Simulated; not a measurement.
# WS2: biaxial against axial strain

This session takes WS2 and sets out to strain the cell in the xy plane and along z independently.

Method: DFT r2SCAN, scalar-relativistic, plane waves, PAW.

### 1 The starting structure

The structure is trigonal, space group R3m (No. 160). The conventional cell has a = 3.158 Å, b = 3.158 Å, c = 18.490 Å, α = 90.00°, β = 90.00°, γ = 120.00°. W (site symmetry 3m) has 6 S at 2.39 to 2.42 Å in its first shell of neighbours. S (site symmetry 3m) has 3 W at 2.39 Å in its first shell of neighbours. S (site symmetry 3m) is surrounded by 3 W at 2.42 Å.

As a file:

```cif
data_structure
_symmetry_space_group_name_H-M 'R3m:H'
_symmetry_Int_Tables_number 160
_cell_length_a 3.1580
_cell_length_b 3.1580
_cell_length_c 18.4900
_cell_angle_alpha 90.000
_cell_angle_beta 90.000
_cell_angle_gamma 120.000
_cell_volume 159.70
loop_
_atom_site_label
_atom_site_type_symbol
_atom_site_symmetry_multiplicity
_atom_site_Wyckoff_symbol
_atom_site_fract_x
_atom_site_fract_y
_atom_site_fract_z
_atom_site_occupancy
W1 W 3 a 0.00000 0.00000 0.00000 1
S1 S 3 a 0.00000 0.00000 0.24970 1
S2 S 3 a 0.33333 0.66667 0.08567 1
```

The cell is taken as given, not relaxed at this level.

### 2 Zero of energy

The reference gives a free energy of -12211.6175 eV, pressure 2.57 GPa, largest force 0.621 eV/Å and gap on the mesh 1.13 eV. It was computed beforehand with the settings of the runs below.

### 3 The scan: biaxial against axial strain

The cell is strained by p along both x and y and by q along z, with fractional coordinates fixed.

### 4 Point p = -0.080, q = -0.080

input.yaml

```yaml
crystal:
  lattice:
    - [1.4526803535, 0.8387053932, 5.6702636]
    - [-1.4526803535, 0.8387053932, 5.6702636]
    - [0.0, -1.6774107863, 5.6702636]
  atoms:
    - { symbol: W, position: [0.0, 0.0, 0.0] }
    - { symbol: S, position: [0.7503, 0.7503, 0.7503] }
    - { symbol: S, position: [0.581, 0.581, 0.581] }
basis:
  ecutwfc: 500
kpoints:
  mp_grid: { grid: [12, 12, 12] }
hamiltonian:
  xc: r2scan
scf:
  occupations: { method: gaussian, width: 0.05 }
output:
  forces: true
  stress: true
  eigenvalues: true
```

Command:

```console
dft run input.yaml --threads 1 --pin off --max-ram 2560MiB --backend cpu --events-out ev --progress --plain --runs-dir out
```

What it wrote, shortened:

```text
Warning: RAYON_NUM_THREADS=1 ignored (pool sized by the plan → 1); use --threads N
[...]
Pseudopotentials: kind: paw
Pseudopotential: W, paw, valence charge 14, recommended cutoff 500 eV (meta_gga), W.paw
Pseudopotential: S, paw, valence charge 6, recommended cutoff 500 eV (meta_gga), S.paw
Functional definition: r2SCAN
[...]
Crystal: 3 atoms, lattice volume = 41.451 Å³
Basis set: ecut = 500 eV, 1035 PW (Γ), FFT grids on a1−a3, a2−a3, a3, exchange–correlation on 96×96×180 points (64 copies of the dense FFT grid, shifted against one another)
Bands: 17, of which v1, the nominal top of the filled ones, is band 13 counted from 1 (12 counted from 0)
Symmetry: 6 space group operations
[...]
SCF converged after 8 iterations
Free energy (F): -12209.200036 eV
[...]
E sigma→0 (E₀):  -12209.200036 eV
Fermi energy:    17.097358 eV
[...]
--- Forces (eV/Å), atoms counted from 1 ---
  atom   1  W      0.00000000    -0.00000000    -1.05831632
  atom   2  S     -0.00000000     0.00000000     6.81479713
  atom   3  S      0.00000000    -0.00000000    -5.75651657
[...]
--- Stress (GPa, compression-positive) ---
       76.511938       0.000000      -0.000000
        0.000000      76.511938       0.000000
       -0.000000       0.000000      80.219089
  P = ⅓ Tr σ = 77.7477 GPa (777.477 kbar)
--- Band table (eV; the first three rows and the last of 189) ---
  k-point 0: bands = ["-59.8336", "-23.9523", "-23.3339", "-23.3339", "-2.1844", "1.1015", "6.3465", "11.4637", "11.4637", "13.3411", "13.3411", "14.1838", "14.7607", "19.2161", "19.2161", "20.1445", "20.1445"]
[...]
```

Run time: 28 s. Hardware: 1 thread of Intel Xeon Platinum 8375C at 2.90GHz (Ice Lake), shared host; peak memory 0.61 GiB.

### 5 p = -0.080, q = 0.000

input.yaml, as its differences from that of step 4:

```diff
@@ -2,5 +2,5 @@
   lattice:
-    - [1.4526803535, 0.8387053932, 5.6702636]
-    - [-1.4526803535, 0.8387053932, 5.6702636]
-    - [0.0, -1.6774107863, 5.6702636]
+    - [1.4526803535, 0.8387053932, 6.16333]
+    - [-1.4526803535, 0.8387053932, 6.16333]
+    - [0.0, -1.6774107863, 6.16333]
   atoms:
```

Command:

```console
dft run input.yaml --threads 1 --pin off --max-ram 2560MiB --backend cpu --events-out ev --progress --plain --runs-dir out
```

What it wrote, shortened:

```text
[...]
SCF converged after 8 iterations
Free energy (F): -12210.415803 eV
[...]
E sigma→0 (E₀):  -12210.415803 eV
Fermi energy:    14.665397 eV
[...]
--- Forces (eV/Å), atoms counted from 1 ---
  atom   1  W      0.00000000    -0.00000000    -0.90204639
  atom   2  S      0.00000000     0.00000000     2.79638879
  atom   3  S      0.00000000    -0.00000000    -1.89440277
[...]
--- Stress (GPa, compression-positive) ---
       50.359268       0.000000       0.000000
        0.000000      50.359268      -0.000000
        0.000000      -0.000000      30.425291
  P = ⅓ Tr σ = 43.7146 GPa (437.146 kbar)
--- Band table (eV; the first three rows and the last of 189) ---
  k-point 0: bands = ["-61.5680", "-25.5489", "-24.9384", "-24.9384", "-3.1820", "-0.7921", "5.3606", "10.8431", "10.8431", "11.9909", "12.2424", "12.5557", "12.5557", "17.7060", "17.7060", "18.0223", "18.0223"]
[...]
```

Wall time 25 s (1 thread of Intel Xeon Platinum 8375C at 2.90GHz (Ice Lake), shared host); peak memory 0.64 GiB.

### 6 Point p = -0.080, q = 0.080

input.yaml, as its differences from that of step 5:

```diff
@@ -2,5 +2,5 @@
   lattice:
-    - [1.4526803535, 0.8387053932, 6.16333]
-    - [-1.4526803535, 0.8387053932, 6.16333]
-    - [0.0, -1.6774107863, 6.16333]
+    - [1.4526803535, 0.8387053932, 6.6563964]
+    - [-1.4526803535, 0.8387053932, 6.6563964]
+    - [0.0, -1.6774107863, 6.6563964]
   atoms:
```

Command:

```console
dft run input.yaml --threads 1 --pin off --max-ram 2560MiB --backend cpu --events-out ev --progress --plain --runs-dir out
```

What it wrote, shortened:

```text
Warning: RAYON_NUM_THREADS=1 ignored (pool sized by the plan → 1); use --threads N
[...]
[... 4 set-up lines as earlier in the session ...]
[...]
Crystal: 3 atoms, lattice volume = 48.660 Å³
[...]
  atom   3  S      0.00000000     0.00000000     0.96992316
[...]
--- Stress (GPa, compression-positive) ---
       33.956782       0.000000      -0.000000
        0.000000      33.956782      -0.000000
       -0.000000      -0.000000      -5.562929
  P = ⅓ Tr σ = 20.7835 GPa (207.835 kbar)
--- Band table (eV; the first three rows and the last of 189) ---
  k-point 0: bands = ["-63.1015", "-26.9656", "-26.3765", "-26.3765", "-4.0433", "-2.2960", "4.4269", "9.9834", "10.2605", "10.2605", "10.3994", "11.9326", "11.9326", "16.1680", "16.1680", "16.4173", "16.4173"]
[...]
```

Run time: 28 s. Hardware: 1 thread of Intel Xeon Platinum 8375C at 2.90GHz (Ice Lake), shared host; peak memory 0.66 GiB.

### 7 Point p = 0.000, q = -0.080

input.yaml, as its differences from that of step 6:

```diff
@@ -2,5 +2,5 @@
   lattice:
-    - [1.4526803535, 0.8387053932, 6.6563964]
-    - [-1.4526803535, 0.8387053932, 6.6563964]
-    - [0.0, -1.6774107863, 6.6563964]
+    - [1.5790003843, 0.9116362969, 5.6702636]
+    - [-1.5790003843, 0.9116362969, 5.6702636]
+    - [0.0, -1.8232725938, 5.6702636]
   atoms:
```

Command:

```console
dft run input.yaml --threads 1 --pin off --max-ram 2560MiB --backend cpu --events-out ev --progress --plain --runs-dir out
```

What it wrote, shortened:

```text
Warning: RAYON_NUM_THREADS=1 ignored (pool sized by the plan → 1); use --threads N
[...]
[... 4 set-up lines as earlier in the session ...]
[...]
Crystal: 3 atoms, lattice volume = 48.973 Å³
[...]
  atom   3  S      0.00000000    -0.00000000    -2.47404520
[...]
--- Stress (GPa, compression-positive) ---
       15.339673       0.000000       0.000000
        0.000000      15.339673       0.000000
        0.000000       0.000000      33.048907
  P = ⅓ Tr σ = 21.2428 GPa (212.428 kbar)
--- Band table (eV; the first three rows and the last of 189) ---
  k-point 0: bands = ["-63.3518", "-27.0765", "-26.9292", "-26.9292", "-4.0051", "-1.1168", "4.5414", "8.4524", "8.4524", "9.9693", "9.9693", "12.1554", "12.4495", "15.3708", "15.3708", "16.2264", "16.2264"]
[...]
```

Run time: 24 s. Hardware: 1 thread of Intel Xeon Platinum 8375C at 2.90GHz (Ice Lake), shared host; peak memory 0.64 GiB.

### 8 Point p = 0.000, q = 0.080

input.yaml, as its differences from that of step 7:

```diff
@@ -2,5 +2,5 @@
   lattice:
-    - [1.5790003843, 0.9116362969, 5.6702636]
-    - [-1.5790003843, 0.9116362969, 5.6702636]
-    - [0.0, -1.8232725938, 5.6702636]
+    - [1.5790003843, 0.9116362969, 6.6563964]
+    - [-1.5790003843, 0.9116362969, 6.6563964]
+    - [0.0, -1.8232725938, 6.6563964]
   atoms:
```

Command:

```console
dft run input.yaml --threads 1 --pin off --max-ram 2560MiB --backend cpu --events-out ev --progress --plain --runs-dir out
```

What it wrote, shortened:

```text
[...]
SCF converged after 8 iterations
Free energy (F): -12211.354042 eV
[...]
E sigma→0 (E₀):  -12211.354042 eV
Fermi energy:    10.435172 eV
[...]
--- Forces (eV/Å), atoms counted from 1 ---
  atom   1  W      0.00000000    -0.00000000    -0.49890666
  atom   2  S      0.00000000    -0.00000000    -1.94726247
  atom   3  S      0.00000000     0.00000000     2.44620564
[...]
--- Stress (GPa, compression-positive) ---
       -4.026741       0.000000      -0.000000
        0.000000      -4.026741      -0.000000
       -0.000000      -0.000000     -20.310927
  P = ⅓ Tr σ = -9.4548 GPa (-94.548 kbar)
--- Band table (eV; the first three rows and the last of 189) ---
  k-point 0: bands = ["-66.2984", "-29.8987", "-29.6914", "-29.6914", "-5.4807", "-3.9772", "2.8293", "7.3971", "7.3971", "8.0593", "8.5670", "8.5670", "8.7688", "12.5912", "12.5912", "12.7829", "12.7829"]
[...]
```

It took 29 s on 1 thread of Intel Xeon Platinum 8375C at 2.90GHz (Ice Lake), shared host; peak memory 0.66 GiB.

### 9 p = 0.080, q = -0.080

input.yaml, as its differences from that of step 8:

```diff
@@ -2,5 +2,5 @@
   lattice:
-    - [1.5790003843, 0.9116362969, 6.6563964]
-    - [-1.5790003843, 0.9116362969, 6.6563964]
-    - [0.0, -1.8232725938, 6.6563964]
+    - [1.705320415, 0.9845672007, 5.6702636]
+    - [-1.705320415, 0.9845672007, 5.6702636]
+    - [0.0, -1.9691344013, 5.6702636]
   atoms:
@@ -21 +21,5 @@
   eigenvalues: true
+  write_density: true
+  write_potential: true
+  elf: true
+  volumetric_format: npy
```

Command:

```console
dft run input.yaml --threads 1 --pin off --max-ram 2560MiB --backend cpu --events-out ev --progress --plain --runs-dir out
```

What it wrote, shortened:

```text
[...]
SCF converged after 8 iterations
Free energy (F): -12211.082084 eV
[...]
E sigma→0 (E₀):  -12211.081791 eV
Entropy (-TS):   -0.000587 eV (-0.196 meV/atom)
Fermi energy:    10.824108 eV
[...]
--- Forces (eV/Å), atoms counted from 1 ---
  atom   1  W     -0.00000000    -0.00000000    -0.46595529
  atom   2  S      0.00000000     0.00000000     0.99492961
  atom   3  S      0.00000000    -0.00000000    -0.52896766
[...]
--- Stress (GPa, compression-positive) ---
      -14.904042       0.000000      -0.000000
        0.000000     -14.904042       0.000000
        0.000000       0.000000       9.891700
  P = ⅓ Tr σ = -6.6388 GPa (-66.388 kbar)
--- Band table (eV; the first three rows and the last of 189) ---
  k-point 0: bands = ["-66.2123", "-29.7778", "-29.7778", "-29.7158", "-5.4737", "-2.9318", "3.1406", "6.1194", "6.1194", "7.4391", "7.4391", "10.2136", "10.5281", "12.3614", "12.3614", "13.1576", "13.1576"]
[...]
```

It took 41 s on 1 thread of Intel Xeon Platinum 8375C at 2.90GHz (Ice Lake), shared host; peak memory 0.65 GiB.

Axes a, b and c in the maps are those of this run's conventional cell (a, b, c = 3.411, 3.411, 17.011 Å).

Density in a lattice plane of the grid's cell (edges 3.41 and 17.01 Å, at 0.000 of the third edge), which holds W and S.

Ten even steps from '0' (0.02 e/Å³) to '9' (4.16 e/Å³):
```
310001
000000
000000
110001
020002
110001
000100
120002
220002
000000
000000
000100
000100
000100
000100
000000
000000
000000
310001
890009
```
Columns run along the first of these edges and rows up along the second, over one cell in 6 and 20 even steps from the bottom left corner. Atoms in the plane (fractional): W at (0.00, 0.00), S at (0.00, 0.75), S at (0.00, 0.58).

ELF in the same plane.

Ten even steps from ' ' (0.00) to '@' (0.95):
```
++::++**++::
..::**##**::
..  ..==..  
@@@@--  --@@
  ####..####
####--..::##
----..::..--
..%%##..**%%
%%@@**  **@@
##--      --
    ++%%++  
  ..##%%##..
--::..::..::
::::::--::::
  ..##%%##..
    ==**==  
    ......  
..::**##**::
++::++##++::
  ##..--..##
```
Columns run along the first of these edges and rows up along the second, over one cell in 6 and 20 even steps from the bottom left corner. Atoms in the plane (fractional): W at (0.00, 0.00), S at (0.00, 0.75), S at (0.00, 0.58).

Both are smooth fields of the valence electrons: close to the nuclei they are not physical.

The highest ELF values outside the cores: 0.95 beside S, off the lines to its neighbours, 0.8 Å from S; 0.88 on the S–W line, 0.9 Å from S.

### 10 p = 0.080, q = 0.000

input.yaml

```yaml
crystal:
  lattice:
    - [1.705320415, 0.9845672007, 6.16333]
    - [-1.705320415, 0.9845672007, 6.16333]
    - [0.0, -1.9691344013, 6.16333]
  atoms:
    - { symbol: W, position: [0.0, 0.0, 0.0] }
    - { symbol: S, position: [0.7503, 0.7503, 0.7503] }
    - { symbol: S, position: [0.581, 0.581, 0.581] }
basis:
  ecutwfc: 500
kpoints:
  mp_grid: { grid: [12, 12, 12] }
hamiltonian:
  xc: r2scan
scf:
  occupations: { method: gaussian, width: 0.05 }
output:
  forces: true
  stress: true
  eigenvalues: true
```

Command:

```console
dft run input.yaml --threads 1 --pin off --max-ram 2560MiB --backend cpu --events-out ev --progress --plain --runs-dir out
```

What it wrote, shortened:

```text
Warning: RAYON_NUM_THREADS=1 ignored (pool sized by the plan → 1); use --threads N
[...]
[... 4 set-up lines as earlier in the session ...]
[...]
Crystal: 3 atoms, lattice volume = 62.089 Å³
[...]
  atom   3  S     -0.00000000     0.00000000     1.59230313
[...]
--- Stress (GPa, compression-positive) ---
      -19.626051       0.000000       0.000000
        0.000000     -19.626051       0.000000
        0.000000       0.000000     -10.055188
  P = ⅓ Tr σ = -16.4358 GPa (-164.358 kbar)
--- Band table (eV; the first three rows and the last of 189) ---
  k-point 0: bands = ["-67.6350", "-31.1217", "-31.1217", "-31.1063", "-6.1186", "-4.3209", "2.3370", "5.5975", "5.5975", "6.6627", "6.6627", "8.1594", "8.7371", "11.0605", "11.0605", "11.4111", "11.4111"]
[...]
```

Run time: 40 s. Hardware: 1 thread of Intel Xeon Platinum 8375C at 2.90GHz (Ice Lake), shared host; peak memory 0.68 GiB.

### 11 Point p = 0.080, q = 0.080

input.yaml, as its differences from that of step 10:

```diff
@@ -2,5 +2,5 @@
   lattice:
-    - [1.705320415, 0.9845672007, 6.16333]
-    - [-1.705320415, 0.9845672007, 6.16333]
-    - [0.0, -1.9691344013, 6.16333]
+    - [1.705320415, 0.9845672007, 6.6563964]
+    - [-1.705320415, 0.9845672007, 6.6563964]
+    - [0.0, -1.9691344013, 6.6563964]
   atoms:
```

Command:

```console
dft run input.yaml --threads 1 --pin off --max-ram 2560MiB --backend cpu --events-out ev --progress --plain --runs-dir out
```

What it wrote, shortened:

```text
[...]
SCF converged after 8 iterations
Free energy (F): -12210.518643 eV
[...]
E sigma→0 (E₀):  -12210.518643 eV
Fermi energy:    8.452668 eV
[...]
--- Forces (eV/Å), atoms counted from 1 ---
  atom   1  W      0.00000000    -0.00000000    -0.34952484
  atom   2  S      0.00000000    -0.00000000    -2.82758723
  atom   3  S      0.00000000     0.00000000     3.17712673
[...]
--- Stress (GPa, compression-positive) ---
      -21.314738       0.000000       0.000000
        0.000000     -21.314738      -0.000000
        0.000000      -0.000000     -24.395136
  P = ⅓ Tr σ = -22.3415 GPa (-223.415 kbar)
--- Band table (eV; the first three rows and the last of 189) ---
  k-point 0: bands = ["-68.8614", "-32.3087", "-32.2887", "-32.2887", "-6.7047", "-5.4217", "1.5951", "5.1497", "5.1497", "6.0559", "6.0559", "6.4664", "7.2873", "9.8475", "9.8475", "9.9895", "9.9895"]
[...]
```

Wall time 36 s (1 thread of Intel Xeon Platinum 8375C at 2.90GHz (Ice Lake), shared host); peak memory 0.7 GiB.

### 12 p = -0.080, q = -0.040

input.yaml, as its differences from that of step 11:

```diff
@@ -2,5 +2,5 @@
   lattice:
-    - [1.705320415, 0.9845672007, 6.6563964]
-    - [-1.705320415, 0.9845672007, 6.6563964]
-    - [0.0, -1.9691344013, 6.6563964]
+    - [1.4526803535, 0.8387053932, 5.9167968]
+    - [-1.4526803535, 0.8387053932, 5.9167968]
+    - [0.0, -1.6774107863, 5.9167968]
   atoms:
@@ -21 +21,5 @@
   eigenvalues: true
+  write_density: true
+  write_potential: true
+  elf: true
+  volumetric_format: npy
```

Command:

```console
dft run input.yaml --threads 1 --pin off --max-ram 2560MiB --backend cpu --events-out ev --progress --plain --runs-dir out
```

What it wrote:

```text
[... 37 lines left out ...]
SCF 1 converged in 8 iterations: F = -12209.947740 eV  dr2 = 1.66e-8
SCF converged after 8 iterations
Free energy (F): -12209.947740 eV
Harris-Foulkes:  -12209.947740 eV  (|F-HF|=2.05e-8)
Internal energy: -12209.947740 eV  (E = F + TS)
E sigma→0 (E₀):  -12209.947740 eV
Fermi energy:    15.828764 eV
--- Per-component energies (eV) ---
  E_band       = -120.379673
  E_kinetic    = 691.761953
  E_local      = -1687.309949  (includes V_loc(G=0)·N_el)
  E_nonlocal   = 59.575550
  E_hartree    = 700.214799
  E_xc         = -441.929994
  E_vxc        = -462.279698  (∫ρ·V_xc dr)
  E_paw        = -9813.967684  (= ΣΔE_a)
  E_vpaw       = -145.375984  (= ΣTr[D̂ρ^β])
  E_aug_tail   = -0.000043  (compensation charges beyond the density's cutoff)
  E_vtau       = 22.816997  (kinetic-family band-sum trace: ∫τ·v_τ [+ j·A + Jᵃ·Aᵃ] dr)
  E_ewald      = -1717.484889
  E_core_change = -0.807482  (= ΣΔE_core)
  E_smearing   = -0.000000  (= −TS)
  E_closure    = 0.000000  (closes the sum)
  Σ components = -12209.947740   (vs F -12209.947740, Δ=0.00e0)
--- Forces (eV/Å), atoms counted from 1 ---
  atom   1  W      0.00000000    -0.00000000    -0.98581868
  atom   2  S      0.00000000     0.00000000     4.67907399
  atom   3  S      0.00000000    -0.00000000    -3.69324007
  max |Σ_I F_I| component: 1.52e-5 eV/Å
--- Stress (GPa, compression-positive) ---
       61.959881       0.000000       0.000000
        0.000000      61.959881      -0.000000
        0.000000      -0.000000      53.402556
  P = ⅓ Tr σ = 59.1074 GPa (591.074 kbar)
--- Band table (eV; the first three rows and the last of 189) ---
  k-point 0: bands = ["-60.7279", "-24.7762", "-24.1581", "-24.1581", "-2.7009", "0.0986", "5.8462", "11.1461", "11.1461", "12.9230", "12.9230", "13.0556", "13.4063", "18.4438", "18.4438", "19.0328", "19.0328"]
  k-point 1: bands = ["-60.7232", "-24.7627", "-24.2261", "-24.1730", "-2.5229", "0.1366", "6.0472", "10.7734", "11.3277", "12.0320", "12.6523", "13.1567", "13.8969", "18.2943", "18.5673", "18.6764", "18.9404"]
  k-point 2: bands = ["-60.7104", "-24.7254", "-24.4083", "-24.2132", "-2.0164", "0.2451", "6.5751", "9.9534", "10.9057", "11.7985", "12.0740", "13.2012", "13.8746", "17.3613", "18.4474", "18.6938", "19.4826"]
  k-point 188: bands = ["-60.7279", "-24.7764", "-24.1581", "-24.1581", "-2.4173", "-0.5178", "7.0651", "10.4341", "11.1337", "11.1337", "12.9537", "12.9537", "15.2657", "18.5920", "18.5920", "18.8155", "18.8155"]
```

It took 35 s on 1 thread of Intel Xeon Platinum 8375C at 2.90GHz (Ice Lake), shared host; peak memory 0.62 GiB.

The maps below are laid out on this run's own conventional cell (a, b, c = 2.905, 2.905, 17.750 Å).

Density in a lattice plane of the grid's cell (edges 2.91 and 17.75 Å, at 0.000 of the third edge), which holds W and S.

Values in e/Å³, 12 rows by 6 columns:
```
0.23 0.33 0.60 0.75 0.60 0.33
0.11 0.09 0.06 0.06 0.06 0.09
0.07 1.04 0.61 0.25 0.61 1.04
0.33 0.38 0.82 1.50 0.81 0.38
0.07 1.04 0.61 0.25 0.61 1.04
0.12 0.09 0.06 0.05 0.06 0.09
0.12 0.23 0.60 0.89 0.60 0.23
0.29 0.37 0.81 1.44 0.81 0.37
0.12 0.23 0.60 0.89 0.60 0.23
0.02 0.03 0.06 0.08 0.06 0.03
0.23 0.33 0.59 0.75 0.59 0.33
3.51 4.76 0.92 0.36 0.92 4.76
```
Columns run along the first of these edges and rows up along the second, over one cell in 6 and 12 even steps from the bottom left corner. Atoms in the plane (fractional): W at (0.00, 0.00), S at (0.00, 0.75), S at (1.00, 0.58).

ELF in the same plane.

Ten even steps from ' ' (0.00) to '@' (0.95):
```
==::++##++::
..--##%%##--
    ::==::  
@@@@++  ++@@
  ++##::##++
****::..::**
----::--::--
..####::####
%%@@**  **@@
==::      ::
  ..**%%**..
  ::##%%##::
==--::--::--
::::::--::::
  ::##%%##::
  ..++##++..
    ..::..  
..--##%%##--
==::++##++::
  **------**
```
Columns run along the first of these edges and rows up along the second, over one cell in 6 and 20 even steps from the bottom left corner. Atoms in the plane (fractional): W at (0.00, 0.00), S at (0.00, 0.75), S at (1.00, 0.58).

Both are smooth fields of the valence electrons: close to the nuclei they are not physical.

Outside the cores ELF peaks at 0.95 beside S, off the lines to its neighbours, 0.9 Å from S; 0.86 on the S–W line, 0.8 Å from S; 0.57 between the atoms, 1.7 Å from W.

(Continued in part 2 of 3.)
